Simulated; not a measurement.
# SiAs+ (singlet): correlated methods under varied settings

What do other methods and options give for SiAs+ (singlet) at this geometry, and how long do they take?

Program: an electronic-structure code, Gaussian basis. Level of theory: the settings change from run to run. These are calculated values, not measurements.

6 further runs of the same task are left out: 6 set aside as unsound or not needed. Runs told in other sessions of the task aren't counted.

### Step 1. What is computed

The geometry is a PBE0/def2-TZVP stationary point (not a proven minimum). No spin-orbit coupling is included. The filled d shell of As may be among the frozen orbitals whatever the setting's name suggests.

2 atoms, charge 1, spin multiplicity 1.

Atoms are counted from 1 here; the program's logs count them from 0.

Bond lengths: Si1–As2 2.340 Å.

### Step 2. CISD/cc-pVDZ

Contents of in.yaml:

```yaml
crystal:
  periodic: [false, false, false]
  atoms:
    - {symbol: Si, position_ang: [0.000000, 0.000000, 0.000000]}
    - {symbol: As, position_ang: [0.000000, 0.000000, 2.339600]}
basis:
  gaussian: {orbitals: cc-pVDZ}
total_charge: 1
hamiltonian: {pseudopotentials: {relativity: none}}
correlation: {active_space: {ras: {orbitals: [4, 0, 22], electrons: 8, max_holes: 2, max_particles: 2}, fixed_orbitals: true}}
accuracy: high
```

The run is started by

```console
$ dft run in.yaml --threads 1 --pin off --events-out ev --progress --plain --max-ram 2393MiB
```

Log:

```text
Functional definition: HF
  name "HF"
  cite "Fock, Z. Phys. 61, 126 (1930) doi:10.1007/BF01340294"
  parent pbe
  exchange = exact_x
  correlation = 0
837 factors; integrals over basis functions are off by at most 4.5e-9 eV
mean field evaluation 1: about -68642.0391 eV, gradient 2.2e1 eV
mean field evaluation 2: about -68642.1544 eV, gradient 2.2e1 eV
mean field evaluation 4: about -68644.6563 eV, gradient 1.8e0 eV
mean field evaluation 8: about -68644.6884 eV, gradient 2.6e-1 eV
mean field evaluation 16: about -68644.6891 eV, gradient 9.1e-4 eV
mean field evaluation 32: about -68644.8978 eV, gradient 1.5e0 eV
mean field evaluation 64: about -68636.7938 eV, gradient 1.8e1 eV
mean field evaluation 96: about -68646.9341 eV, gradient 8.8e-7 eV
mean field -68646.93411482 eV, -2522.7282981565 hartree, gradient 1.1e-8 eV, S^2 0.000000; 7 other end points of the search recorded, 0 dependent functions left out
reference -68646.93411482 eV, -2522.7282981565 hartree; 23, 23 occupied and 22, 22 virtual orbitals, 837 factors
state -68651.26804493 eV, -2522.8875671505 hartree
Total energy: -68651.26804493 eV, -2522.8875671505 hartree
```

Wall time 3.6 s (1 thread of AMD EPYC 7R43, shared host).

From the report: 2,923 determinants.

### Step 3. BCCD/def2-SVPD

Contents of in.yaml:

```yaml
crystal:
  periodic: [false, false, false]
  atoms:
    - {symbol: Si, position_ang: [0.000000, 0.000000, 0.000000]}
    - {symbol: As, position_ang: [0.000000, 0.000000, 2.339600]}
basis:
  gaussian: {orbitals: def2-SVPD}
total_charge: 1
magnetization: {spin_polarized: true, initial_magnetization: 0}
hamiltonian: {xc: {name: PBE0}}
correlation: {method: bccd, electrons: outside_noble_gas}
```

Same command.

Log, shortened:

```text
Functional definition: PBE0
  name "PBE0"
  cite "Adamo & Barone, J. Chem. Phys. 110, 6158 (1999) doi:10.1063/1.478522"
  cite "Perdew, Burke & Ernzerhof, Phys. Rev. Lett. 77, 3865 (1996) doi:10.1103/PhysRevLett.77.3865"
  parent pbe
[...]
590 factors; integrals over basis functions are off by at most 7.7e-4 eV
[...]
mean field -68687.41670445 eV, -2524.2160058853 hartree, gradient 6.5e-7 eV, S^2 1.005819; 17 other end points of the search recorded, 0 dependent functions left out
19 core orbitals not correlated: weight in the atoms' cores, before any rotation towards them, 1.000 or more for the frozen orbitals, at most 0.000 for the correlated occupied ones
reference -68638.33163808 eV, -2522.4121629672 hartree; 4, 4 occupied and 39, 39 virtual orbitals, 590 factors
second order -3.70403318 eV of doubles, -0.17162965 eV of singles
cycle   1  -4.31768485 eV  change   -4.5e-1 eV  update   8.5e-2
[...]
cycle  13  -4.62720437 eV  change    6.1e-6 eV  update   7.6e-6
WARN: the results are in doubt because among natural orbitals full CI differs from the method by +0.591 eV
Total energy: -68642.95884245 eV, -2522.5822095914 hartree
In doubt: among natural orbitals full CI differs from the method by +0.591 eV
```

Wall time 25 s (1 thread of AMD EPYC 7R43, shared host).

From the report: ⟨S²⟩ of the determinant 1.006 (pure singlet: 0.00); correlation -4.6272 eV; largest double amplitude 0.15. The determinant of BCCD (⟨S²⟩ 1.01) is far from a pure spin state, so its energy mixes those of several spin states; that is harmless only where they are near-degenerate. The program marks this result as in doubt; its last lines say why.

### Step 4. MP2 on UHF/def2-SVP

Contents of in.yaml:

```yaml
crystal:
  periodic: [false, false, false]
  atoms:
    - {symbol: Si, position_ang: [0.000000, 0.000000, 0.000000]}
    - {symbol: As, position_ang: [0.000000, 0.000000, 2.339600]}
basis:
  gaussian: {orbitals: def2-SVP}
total_charge: 1
magnetization: {spin_polarized: true, initial_magnetization: 0}
hamiltonian: {pseudopotentials: {relativity: none}}
correlation: {method: mp2, electrons: all}
accuracy: high
```

Launched as before.

Log, shortened:

```text
Functional definition: HF
  name "HF"
  cite "Fock, Z. Phys. 61, 126 (1930) doi:10.1007/BF01340294"
  parent pbe
[...]
785 factors; integrals over basis functions are off by at most 4.6e-9 eV
[...]
mean field -68638.59966401 eV, -2522.4220127385 hartree, gradient 1.7e-8 eV, S^2 1.035198; 26 other end points of the search recorded, 0 dependent functions left out
reference -68638.59966401 eV, -2522.4220127385 hartree; 23, 23 occupied and 27, 27 virtual orbitals, 785 factors
second order -7.85010171 eV of doubles, -0.00000000 eV of singles
Total energy: -68646.44976572 eV, -2522.7104986554 hartree
```

It took 20 s on 1 thread of AMD EPYC 7R43, shared host.

From the report: ⟨S²⟩ of the determinant 1.035 (pure singlet: 0.00). The determinant of MP2 (⟨S²⟩ 1.04) is far from a pure spin state, so its energy mixes those of several spin states; that is harmless only where they are near-degenerate.

### Step 5. FCI/STO-3G

Contents of in.yaml:

```yaml
crystal:
  periodic: [false, false, false]
  atoms:
    - {symbol: Si, position_ang: [0.000000, 0.000000, 0.000000]}
    - {symbol: As, position_ang: [0.000000, 0.000000, 2.339600]}
basis:
  gaussian: {orbitals: STO-3G}
total_charge: 1
correlation: {method: fci, electrons: outside_noble_gas}
accuracy: high
```

Launched as before.

Log, shortened:

```text
Functional definition: HF
  name "HF"
  cite "Fock, Z. Phys. 61, 126 (1930) doi:10.1007/BF01340294"
  parent pbe
[...]
365 factors; integrals over basis functions are off by at most 1.1e-8 eV
[...]
mean field -67881.10079985 eV, -2494.5844429317 hartree, gradient 3.3e-8 eV, S^2 0.000000; 5 other end points of the search recorded, 0 dependent functions left out; unrestricted orbitals would lower it
[...]
determinant -67881.10079985 eV, -2494.5844429317 hartree, with singles and doubles -67883.47352985 eV, -2494.6716391512 hartree
determinant -67877.98922417 eV, -2494.4700946346 hartree, with singles and doubles -67882.36068709 eV, -2494.6307429340 hartree
unrestricted determinant -67882.24180288 eV, -2494.6263740196 hartree, S^2 1.0000
19 core orbitals not correlated: weight in the atoms' cores, before any rotation towards them, 0.999 or more for the frozen orbitals, at most 0.001 for the correlated occupied ones
reference -67881.10079985 eV, -2494.5844429317 hartree; 4, 4 occupied and 4, 4 virtual orbitals, 365 factors
state -67883.75418165 eV, -2494.6819529145 hartree
Total energy: -67883.75418165 eV, -2494.6819529145 hartree
```

It took 1 s on 1 thread of AMD EPYC 7R43, shared host.

From the report: 1,284 determinants, symmetry A1.

### Step 6. HF/cc-pVTZ

Contents of in.yaml:

```yaml
crystal:
  periodic: [false, false, false]
  atoms:
    - {symbol: Si, position_ang: [0.000000, 0.000000, 0.000000]}
    - {symbol: As, position_ang: [0.000000, 0.000000, 2.339600]}
basis:
  gaussian: {orbitals: cc-pVTZ}
total_charge: 1
magnetization: {spin_polarized: false}
hamiltonian: {xc: hf, pseudopotentials: {relativity: scalar}}
accuracy: high
output: {orbitals: {seedname: orbitals}}
```

Launched as before.

Log:

```text
Functional definition: HF
  name "HF"
  cite "Fock, Z. Phys. 61, 126 (1930) doi:10.1007/BF01340294"
  parent pbe
  exchange = exact_x
  correlation = 0
1012 factors; integrals over basis functions are off by at most 4.7e-9 eV
mean field evaluation 1: about -69187.5035 eV, gradient 2.4e1 eV
mean field evaluation 2: about -69187.6618 eV, gradient 2.4e1 eV
mean field evaluation 4: about -69190.3243 eV, gradient 2.2e0 eV
mean field evaluation 8: about -69190.3649 eV, gradient 3.7e-1 eV
mean field evaluation 16: about -69190.3663 eV, gradient 1.4e-3 eV
mean field evaluation 32: about -69190.3663 eV, gradient 6.6e-8 eV
mean field evaluation 64: about -69190.3663 eV, gradient 4.1e-2 eV
mean field -69192.60760267 eV, -2542.7814289641 hartree, gradient 2.3e-8 eV, S^2 0.000000; 3 other end points of the search recorded, 0 dependent functions left out
reference -69192.60760267 eV, -2542.7814289641 hartree; 23, 23 occupied and 54, 54 virtual orbitals, 1012 factors
Total energy: -69192.60760267 eV, -2542.7814289641 hartree
Relativity: scalar
```

Run time: 3.5 s. Hardware: 1 thread of AMD EPYC 7R43, shared host.

### Step 7. CISD/cc-pVDZ

Contents of in.yaml:

```yaml
crystal:
  periodic: [false, false, false]
  atoms:
    - {symbol: Si, position_ang: [0.000000, 0.000000, 0.000000]}
    - {symbol: As, position_ang: [0.000000, 0.000000, 2.339600]}
basis:
  gaussian: {orbitals: cc-pVDZ, fitting: {mean_field: def2-universal-jkfit}}
total_charge: 1
correlation: {active_space: {ras: {orbitals: [23, 0, 22], electrons: 46, max_holes: 2, max_particles: 2}, fixed_orbitals: true}}
output: {forces: true}
```

Same command.

Log, shortened:

```text
Functional definition: HF
  name "HF"
  cite "Fock, Z. Phys. 61, 126 (1930) doi:10.1007/BF01340294"
  parent pbe
[...]
394 factors; integrals over basis functions are off by at most 1.8e-2 eV
[...]
mean field -68646.93296480 eV, -2522.7282558939 hartree, gradient 6.6e-7 eV, S^2 0.000000; 7 other end points of the search recorded, 0 dependent functions left out
reference -68646.93296480 eV, -2522.7282558939 hartree; 23, 23 occupied and 22, 22 virtual orbitals, 394 factors
state -68651.95199081 eV, -2522.9127016978 hartree
[...]
Total energy: -68651.95199081 eV, -2522.9127016978 hartree
Atom 0 at     0.000000     0.000000     0.000000 Å, force     0.000000    -0.000000    -0.061861 eV/Å
Atom 1 at     0.000000     0.000000     2.339600 Å, force    -0.000000     0.000000     0.061861 eV/Å
Dipole moment:     0.000000    -0.000000    -0.584688 e Å
```

It took 82 s on 1 thread of AMD EPYC 7R43, shared host; peak memory 0.33 GiB.

From the report: 97,789 determinants.

### Step 8. HF/STO-3G

Contents of in.yaml:

```yaml
crystal:
  periodic: [false, false, false]
  atoms:
    - {symbol: Si, position_ang: [0.000000, 0.000000, 0.000000]}
    - {symbol: As, position_ang: [0.000000, 0.000000, 2.339600]}
basis:
  gaussian: {orbitals: STO-3G}
total_charge: 1
magnetization: {spin_polarized: true, initial_magnetization: 0}
hamiltonian: {xc: hf}
output: {forces: true, orbitals: {seedname: orbitals}}
```

Launched as before.

Log, shortened:

```text
Functional definition: HF
  name "HF"
  cite "Fock, Z. Phys. 61, 126 (1930) doi:10.1007/BF01340294"
  parent pbe
[...]
264 factors; integrals over basis functions are off by at most 9.4e-6 eV
[...]
mean field -67882.24176735 eV, -2494.6263727139 hartree, gradient 2.5e-6 eV, S^2 1.000004; 11 other end points of the search recorded, 0 dependent functions left out
[...]
reference -67882.24176735 eV, -2494.6263727139 hartree; 23, 23 occupied and 4, 4 virtual orbitals, 264 factors
Total energy: -67882.24176735 eV, -2494.6263727139 hartree
Atom 0 at     0.000000     0.000000     0.000000 Å, force     0.000000    -0.000000     0.883661 eV/Å
Atom 1 at     0.000000     0.000000     2.339600 Å, force    -0.000000     0.000000    -0.883661 eV/Å
Dipole moment:    -0.000000     0.000000    -1.075238 e Å
```

Run time: 2 s. Hardware: 1 thread of AMD EPYC 7R43, shared host.

From the report: ⟨S²⟩ of the determinant 1.000 (pure singlet: 0.00). The determinant of HF (⟨S²⟩ 1.00) is far from a pure spin state, so its energy mixes those of several spin states; that is harmless only where they are near-degenerate.

### Step 9. HF/def2-TZVP

Contents of in.yaml:

```yaml
crystal:
  periodic: [false, false, false]
  atoms:
    - {symbol: Si, position_ang: [0.000000, 0.000000, 0.000000]}
    - {symbol: As, position_ang: [0.000000, 0.000000, 2.339600]}
basis:
  gaussian: {orbitals: def2-TZVP, point_charges: [{charge: -1.00, position_ang: [2.704, -0.191, 0.448]}]}
total_charge: 1
magnetization: {spin_polarized: false}
hamiltonian: {xc: hf}
scf: {lower_state_search: off}
output: {orbitals: {seedname: orbitals}}
```

The command is unchanged.

Log:

```text
Functional definition: HF
  name "HF"
  cite "Fock, Z. Phys. 61, 126 (1930) doi:10.1007/BF01340294"
  parent pbe
  exchange = exact_x
  correlation = 0
these checks for a lower state are left out or cut short: stability, starts, cluster_reference, orbital_swaps, neighbouring_geometries, increment
766 factors; their error is unknown
mean field evaluation 1: about -68651.4886 eV, gradient 1.5e1 eV
mean field evaluation 2: about -68652.2686 eV, gradient 1.0e1 eV
mean field evaluation 4: about -68652.5943 eV, gradient 1.4e0 eV
mean field evaluation 8: about -68652.7175 eV, gradient 1.9e-1 eV
mean field evaluation 16: about -68653.8797 eV, gradient 3.5e-5 eV
mean field -68653.87967905 eV, -2522.9835429341 hartree, gradient 2.3e-6 eV, S^2 0.000000; 0 other end points of the search recorded, 0 dependent functions left out
reference -68653.87967905 eV, -2522.9835429341 hartree; 23, 23 occupied and 62, 62 virtual orbitals, 766 factors
Total energy: -68653.87967905 eV, -2522.9835429341 hartree
Checks for a lower state left out: stability, starts, cluster_reference, orbital_swaps, neighbouring_geometries, increment
```

It took 0.84 s on 1 thread of AMD EPYC 7R43, shared host.

### Step 10. CCSDT on UHF/6-31G

Contents of in.yaml:

```yaml
crystal:
  periodic: [false, false, false]
  atoms:
    - {symbol: Si, position_ang: [0.000000, 0.000000, 0.000000]}
    - {symbol: As, position_ang: [0.000000, 0.000000, 2.339600]}
basis:
  gaussian: {orbitals: 6-31G}
total_charge: 1
magnetization: {spin_polarized: true, initial_magnetization: 0}
hamiltonian: {pseudopotentials: {relativity: scalar}}
correlation: {method: ccsdt, electrons: outside_noble_gas}
scf: {lower_state_search: light}
output: {forces: true}
```

Same command.

Log, shortened:

```text
Functional definition: HF
  name "HF"
  cite "Fock, Z. Phys. 61, 126 (1930) doi:10.1007/BF01340294"
  parent pbe
[...]
671 factors; integrals over basis functions are off by at most 7.6e-8 eV
[...]
mean field -69189.51931405 eV, -2542.6679364507 hartree, gradient 1.3e-6 eV, S^2 1.767089; 35 other end points of the search recorded, 0 dependent functions left out
determinant -69189.51931405 eV, -2542.6679364507 hartree, with singles and doubles -69191.76109445 eV, -2542.7503203607 hartree
determinant -69189.39315694 eV, -2542.6633002624 hartree, with singles and doubles -69191.89420782 eV, -2542.7552121871 hartree
determinant -69189.38903854 eV, -2542.6631489140 hartree, with singles and doubles -69191.90099967 eV, -2542.7554617829 hartree
determinant -69189.12818992 eV, -2542.6535629041 hartree, with singles and doubles -69191.79213894 eV, -2542.7514612249 hartree
[...]
determinant -69188.91427267 eV, -2542.6457015900 hartree, with singles and doubles -69191.71309556 eV, -2542.7485564341 hartree
19 core orbitals not correlated: weight in the atoms' cores, before any rotation towards them, 0.999 or more for the frozen orbitals, at most 0.000 for the correlated occupied ones
reference -69189.38903854 eV, -2542.6631489140 hartree; 4, 4 occupied and 19, 19 virtual orbitals, 671 factors
second order -1.83606748 eV of doubles, -0.00000000 eV of singles
cycle   1  -2.18514173 eV  change   -3.5e-1 eV  update   1.0e-1
[...]
cycle  25  -2.90480441 eV  change   -1.0e-7 eV  update   8.0e-7
WARN: the results are in doubt because among natural orbitals full CI differs from the method by +0.722 eV
[...]
Total energy: -69192.29384295 eV, -2542.7698985070 hartree
Relativity: scalar
Atom 0 at     0.000000     0.000000     0.000000 Å, force    -0.000000    -0.000000    -1.554972 eV/Å
Atom 1 at     0.000000     0.000000     2.339600 Å, force     0.000000     0.000000     1.554972 eV/Å
Dipole moment:    -0.000000     0.000000    -0.750036 e Å
In doubt: among natural orbitals full CI differs from the method by +0.722 eV
```

It took 74 s on 1 thread of AMD EPYC 7R43, shared host.

From the report: ⟨S²⟩ of the determinant 1.000 (pure singlet: 0.00); correlation -2.9048 eV; T1 0.027; largest double amplitude 0.76. The determinant of CCSDT (⟨S²⟩ 1.00) is far from a pure spin state, so its energy mixes those of several spin states; high orders of coupled cluster remove much of that, low ones don't. The program marks this result as in doubt; its last lines say why.

### Step 11. The runs in one table

 † marks a result that the program doubts.

| level | correlated | functions | energy (eV) | time |
| --- | --- | --- | --- | --- |
| CISD/cc-pVDZ | outside noble gas | 45 | -68651.2680 | 3.6 s |
| BCCD/def2-SVPD (on PBE0 orbitals) † | outside noble gas | 62 | -68642.9588 | 25 s |
| MP2 on UHF/def2-SVP | all | 50 | -68646.4498 | 20 s |
| FCI/STO-3G | outside noble gas | 27 | -67883.7542 | 1 s |
| HF/cc-pVTZ (relativity set) |  | 77 | -69192.6076 | 3.5 s |
| CISD/cc-pVDZ | all | 45 | -68651.9520 | 82 s |
| HF/STO-3G |  | 27 | -67882.2418 | 2 s |
| HF/def2-TZVP (beside a point charge) |  | 85 | -68653.8797 | 0.84 s |
| CCSDT on UHF/6-31G (relativity set) † | outside noble gas | 42 | -69192.2938 | 74 s |

### Step 12. Summary of results

```
quantity                                         value
    runs                                             9
quickest  HF/def2-TZVP (beside a point charge), 0.84 s
 slowest                            CISD/cc-pVDZ, 82 s
```

Total energies in different bases, with other cores or another treatment of relativity can't be set against each other. «valence» and «outside noble gas» are the program's key words; the logs give how many orbitals each freezes, and for Ga to Kr the 3d shell needn't follow the word's plain sense. CISD/cc-pVDZ took 98 times as long as HF/def2-TZVP (beside a point charge); the jobs differ in more than the method.
